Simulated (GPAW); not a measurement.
# CrN2 (Pnnm) in GPAW: single point with LDA

Aim: the single point of CrN2 with LDA.

Everything below comes from runs of GPAW 26.7.0. Logs are shortened: lines on timing, memory, paths and dates and some standing lists are left out, and cuts for length are marked. The log counts tension as positive stress, the text compression.

## 1. The crystal as given

Symmetry: Pnnm, No. 58, orthorhombic system. The conventional cell has a = 3.902 Å, b = 4.810 Å, c = 2.784 Å, α = 90.00°, β = 90.00°, γ = 90.00°. Cr (site symmetry 2/m) has 6 N at 2.04 to 2.05 Å as nearest neighbours. N (site symmetry m) is surrounded by 1 N at 1.35 Å.

The cell comes from a database or a generator and needn't be the stable form of this composition.

## 2. Single point, LDA, collinear spin, ferromagnetic start

run.py

```python
from ase import Atoms
from ase.dft.bandgap import bandgap
from ase.io import write
from ase.units import GPa
from gpaw import GPAW, PW

atoms = Atoms(['Cr', 'Cr', 'N', 'N', 'N', 'N'],
              cell=[[3.901786, 0.0, 0.0],
                    [0.0, 4.809512, 0.0],
                    [0.0, 0.0, 2.78417]],
              scaled_positions=[[0.0, 0.0, 0.0],
                                [0.5, 0.5, 0.5],
                                [0.86617, 0.588775, 0.0],
                                [0.13383, 0.411225, 0.0],
                                [0.36617, 0.911225, 0.5],
                                [0.63383, 0.088775, 0.5]],
              pbc=True)
atoms.set_initial_magnetic_moments([4.0, 4.0, 0.0, 0.0, 0.0, 0.0])

calc = GPAW(mode=PW(600),
            xc='LDA',
            kpts={'size': (5, 4, 7), 'gamma': True},
            occupations={'name': 'fermi-dirac', 'width': 0.05},
            nbands=33,
            maxiter=120,
            txt='gpaw.txt')
atoms.calc = calc
energy = atoms.get_potential_energy()
forces = atoms.get_forces()
stress = atoms.get_stress()
calc.write('gs.gpw')
write('result.traj', atoms)
print(f'Energy: {energy:.6f} eV')
print('Forces (eV/A):')
print(forces.round(4))
print('Stress (GPa):', (stress / GPa).round(3))
print('Moments:', calc.get_magnetic_moments().round(3))
print('Fermi level:', round(calc.get_fermi_level(), 4), 'eV')
print(f'Gap: {bandgap(calc)[0]:.4f} eV, direct: {bandgap(calc, direct=True)[0]:.4f} eV')
```

Potentials or basis: the program's PAW data sets (release 1.2.1) made for this functional, pw.

Command:

```bash
$ OMP_NUM_THREADS=1 python run.py
```

gpaw.txt:

```text
__  _  _
 | _ |_)|_||  |
 |__||  | ||/\| - 26.7.0

Input parameters:
  mode=PW(ecut=600.0),
  kpts=MonkhorstPack(size=(5, 4, 7), gamma=True),
  maxiter=120,
  nbands=33,
  occupations=Occupations(name='fermi-dirac', width=0.05),
  xc=XC(name='LDA')

Diagonalizing LCAO Hamiltonian
Converting LCAO to pw mode
    .---------.
   /|         |
  / |  N      |
 *  .--Cr-----.
 | /    N  N /
 |/ N       /
 Cr--------*

Atoms  # Å, Bohr magnetons
|   | symbol |        x |        y |        z |    initial magnetic moments |
|---|--------|----------|----------|----------|-----------------------------|
| 0 |     Cr | 0.000000 | 0.000000 | 0.000000 | ( 0.0000,  0.0000,  4.0000) |
| 1 |     Cr | 1.950893 | 2.404756 | 1.392085 | ( 0.0000,  0.0000,  4.0000) |
| 2 |      N | 3.379610 | 2.831720 | 0.000000 | ( 0.0000,  0.0000,  0.0000) |
| 3 |      N | 0.522176 | 1.977792 | 0.000000 | ( 0.0000,  0.0000,  0.0000) |
| 4 |      N | 1.428717 | 4.382548 | 1.392085 | ( 0.0000,  0.0000,  0.0000) |
| 5 |      N | 2.473069 | 0.426964 | 1.392085 | ( 0.0000,  0.0000,  0.0000) |

Unit cell  # Å
| periodic |        x |        y |        z |  lengths |    angles |
|----------|----------|----------|----------|----------|-----------|
|      yes | 3.901786 | 0.000000 | 0.000000 | 3.901786 | 90.000000 |
|      yes | 0.000000 | 4.809512 | 0.000000 | 4.809512 | 90.000000 |
|      yes | 0.000000 | 0.000000 | 2.784170 | 2.784170 | 90.000000 |

Number of symmetries: 4
Symmetry operations  # r_c * U_cc + t_c -> r_c
|   | kind |            matrix            |
|---|------|------------------------------|
| 0 |  E   |  1, 0, 0,  0, 1, 0,  0, 0, 1 |
| 1 |  σ   |  1, 0, 0,  0, 1, 0,  0, 0,-1 |
| 2 |  C2  | -1, 0, 0,  0,-1, 0,  0, 0, 1 |
| 3 |  i   | -1, 0, 0,  0,-1, 0,  0, 0,-1 |

BZ-sampling:
  Number of BZ points: 140
  Number of IBZ points: 44

  Monkhorst-Pack size: [5, 4, 7]
  Monkhorst-Pack shift: [0.0, 0.125, 0.0]

K-points  # in reciprocal-cell coordinates
|     |                                coordinates |     weight |
|-----|--------------------------------------------|------------|
|   0 | (  0.00000000,   0.00000000,   0.00000000) | 0.00714286 |
|   1 | (  0.00000000,   0.00000000,   0.14285714) | 0.01428571 |
|   2 | (  0.00000000,   0.00000000,   0.28571429) | 0.01428571 |
|   3 | (  0.00000000,   0.00000000,   0.42857143) | 0.01428571 |
|   4 | (  0.00000000,   0.25000000,   0.00000000) | 0.01428571 |
|   5 | (  0.00000000,   0.25000000,   0.14285714) | 0.02857143 |
|   6 | (  0.00000000,   0.25000000,   0.28571429) | 0.02857143 |
|   7 | (  0.00000000,   0.25000000,   0.42857143) | 0.02857143 |
|   8 | (  0.00000000,   0.50000000,   0.00000000) | 0.00714286 |
|   9 | (  0.00000000,   0.50000000,   0.14285714) | 0.01428571 |
| ... |                                            |            |
|  43 | (  0.40000000,   0.50000000,   0.42857143) | 0.02857143 |

Plane wave coefficients: 1771
Cutoff: 600.0 eV

Spin-components: 2 (collinear spins)
Bands:           33
Projectors:      32
Spin-degeneracy: 1
Datatype:        complex128

Parallelization:
  kpt:    1
  domain: 1
  band:   1

Density:
  Valence electrons: 32.0
  Components: 2
  Grid points: [24 28 16]
  Charge: 0.0  # |e|

Potential:
  Grid points: [24 28 16]

species:
  Cr:
    name:    Chromium
    Z:       24.0
    valence: 6
    core:    18
    charge:  0.0  # [|e|]
    compensation charges:
      type: gauss
      rc: 0.35  # [Å]
      lmax: 2
    cutoffs:
      filter: 2.14  # [Å]
      core: 3.04  # [Å]
    projectors
    | kind |    occ | energy [eV] | rcut [Å] |
    |------|--------|-------------|----------|
    |   4s |  1.000 |      -4.191 |    1.164 |
    |   4p |  0.000 |      -1.079 |    1.217 |
    |   3d |  5.000 |      -3.128 |    1.111 |
    |    s |        |      23.021 |    1.164 |
    |    p |        |      26.132 |    1.217 |
    |    d |        |      24.083 |    1.111 |

    Using partial waves for Cr as LCAO basis

  N:
    name:    Nitrogen
    Z:       7.0
    valence: 5
    core:    2
    charge:  0.0  # [|e|]
    compensation charges:
      type: gauss
      rc: 0.18  # [Å]
      lmax: 2
    cutoffs:
      filter: 1.11  # [Å]
      core: 0.96  # [Å]
    projectors
    | kind |    occ | energy [eV] | rcut [Å] |
    |------|--------|-------------|----------|
    |   2s |  2.000 |     -18.420 |    0.603 |
    |   2p |  3.000 |      -7.237 |    0.529 |
    |    s |        |       8.791 |    0.603 |
    |    p |        |      19.974 |    0.529 |
    |    d |        |       0.000 |    0.577 |

    Using partial waves for N as LCAO basis

Reference energy: -62936.864498  # eV

eigensolver:
  PPCG
  Converge bands: occupied
  niter=2

density mixing:
  MSR1-Mixer
  Pratt-step length: 0.05
  Maximum mixing coefficient: 0.75
  Old densities: 10
  SVD Regularization: 0.005
  Good broyden scale: 1.0
  Trust region scale: 1.0
  Backstep threshold: 4.0
  History deletion threshold: 6.0
  Fourier metric: weight=20.0, sigma=0.015

occupation numbers:
  Fermi-Dirac:
    width: 0.0500  # eV

poisson solver:
  ecut: 4800.0  # eV

xc functional:
  name: None

convergence criteria:
- Maximum [total energy] change in last 3 cyles: 0.0005 eV / valence electron
- Maximum integral of absolute [dens]ity change: 0.0001 electrons / valence electron
- Maximum integral of absolute [eigenst]ate change: 4e-08 eV^2 / valence electron
maximum number of iterations: 120

SCF iterations
|iter     | |      energy | eigst |  dens |  magmom |
|---------|-|-------------|-------|-------|---------|
|iter:   1| |  -58.689821 | +0.26 |       |  +7.9718|
|iter:   2| |  -58.245235 | -1.67 | -0.61 |  +7.7911|
|iter:   3| |  -57.744818 | -1.20 | -0.68 |  +6.7689|
|iter:   4| |  -57.873506 | -1.71 | -0.90 |  +5.0962|
|iter:   5| |  -57.932363 | -2.67 | -1.39 |  +4.5905|
|iter:   6| |  -57.947511 | -2.53 | -1.60 |  +4.4686|
|iter:   7| |  -57.920853 | -2.94 | -1.64 |  +4.1562|
|iter:   8| |  -57.921404 | -3.57 | -2.36 |  +4.1726|
|iter:   9| |  -57.921125c| -3.92 | -2.51 |  +4.1767|
|iter:  10| |  -57.921270c| -4.98 | -2.80 |  +4.1689|
|iter:  11| |  -57.921281c| -5.97 | -3.30 |  +4.1748|
|iter:  12| |  -57.921280c| -7.16 | -3.84 |  +4.1760|
|iter:  13| |  -57.921279c| -7.59c| -4.43c|  +4.1763|

Converged in 13 steps
Energy contributions relative to reference atoms: (reference = -62936.864498)

Energy contributions:
  Kinetic:          -4.350546
  Coulomb:          -8.348953
  Zero:              0.280238
  External:          0.000000
  Xc:              -45.498255
  Entropy:          -0.007527
  Spinorbit:         0.000000
  ----------------------------
  Free energy:     -57.925043
  Extrapolated:    -57.921279

dipole moment: (-9.664966, -11.913460, -20.725869)  # |e|*Ang

Total magnetic moment: (0.000000, 0.000000, 4.176276)

Local magnetic moments
|        x |        y |         z |
|----------|----------|-----------|
| 0.000000 | 0.000000 |  2.057188 |  # Cr   0
| 0.000000 | 0.000000 |  2.057185 |  # Cr   1
| 0.000000 | 0.000000 | -0.043938 |  # N    2
| 0.000000 | 0.000000 | -0.043938 |  # N    3
| 0.000000 | 0.000000 | -0.043939 |  # N    4
| 0.000000 | 0.000000 | -0.043939 |  # N    5

Fermi level: 9.062
Eigenvalues  # (at kpt = [0.000, 0.000, 0.000])
| band index |      eig [eV] | occ [0-1] |      eig [eV] | occ [0-1] |
|------------|---------------|-----------|---------------|-----------|
|          0 |       -11.303 |     1.000 |       -11.312 |     1.000 |
|        ... |               |           |               |           |
|          9 |         5.003 |     1.000 |         5.277 |     1.000 |
|         10 |         5.087 |     1.000 |         5.748 |     1.000 |
|         11 |         6.089 |     1.000 |         5.945 |     1.000 |
|         12 |         6.585 |     1.000 |         7.424 |     1.000 |
|         13 |         6.598 |     1.000 |         7.465 |     1.000 |
|         14 |         7.798 |     1.000 |         9.409 |     0.001 |
[... 8 lines left out ...]
|         23 |        14.654 |     0.000 |        15.253 |     0.000 |
|         24 |        14.741 |     0.000 |        15.388 |     0.000 |
|        ... |               |           |               |           |
|         32 |        19.831 |     0.000 |        19.807 |     0.000 |

No gap
No difference between direct/indirect transitions

Forces  # eV/Ang
|        x |        y |       z |
|----------|----------|---------|
|  0.00000 |  0.00000 | 0.00000 |  # Cr   0
|  0.00000 |  0.00000 | 0.00000 |  # Cr   1
|  0.16031 | -0.25465 | 0.00000 |  # N    2
| -0.16031 |  0.25465 | 0.00000 |  # N    3
|  0.16022 |  0.25451 | 0.00000 |  # N    4
| -0.16022 | -0.25451 | 0.00000 |  # N    5

Stress tensor  # eV/Ang^3
|         x |         y |        z |
|-----------|-----------|----------|
|  0.186203 | -0.000001 | 0.000000 |
| -0.000001 |  0.182667 | 0.000000 |
|  0.000000 |  0.000000 | 0.167740 |

# Writing to gs.gpw (mode='')
```

Wall time 2.2 min (1 thread of Arm Neoverse V1, shared host); peak memory 0.24 GiB.

What came out:

- Free energy: -57.9250 eV
- Pressure: -28.7 GPa
- Largest force: 0.301 eV/Å
- Band gap on the k mesh: none (metal or under the smearing width)
- Net moment: 4.18 μB per cell
- Site moments: Cr +2.06; N -0.04 μB

Forces in eV/Å, atoms in the order of the input:
```
Cr   0.000  0.000  0.000
Cr   0.000  0.000  0.000
N    0.160 -0.255  0.000
N   -0.160  0.255  0.000
N    0.160  0.255  0.000
N   -0.160 -0.255  0.000
```

Stress tensor (GPa, compression positive):
```
-29.83   0.00   0.00
  0.00 -29.27   0.00
  0.00   0.00 -26.87
```

Caveat: the cutoff is short for stress and forces, so pressures can be off by a GPa or more; the pressure on the cell as given is tens of GPa; only a ferromagnetic start was run, and an antiferromagnetic order may lie lower in energy. With open d or f shells a metallic result of LDA can be an artefact of self-interaction; +U or a hybrid may open a gap.
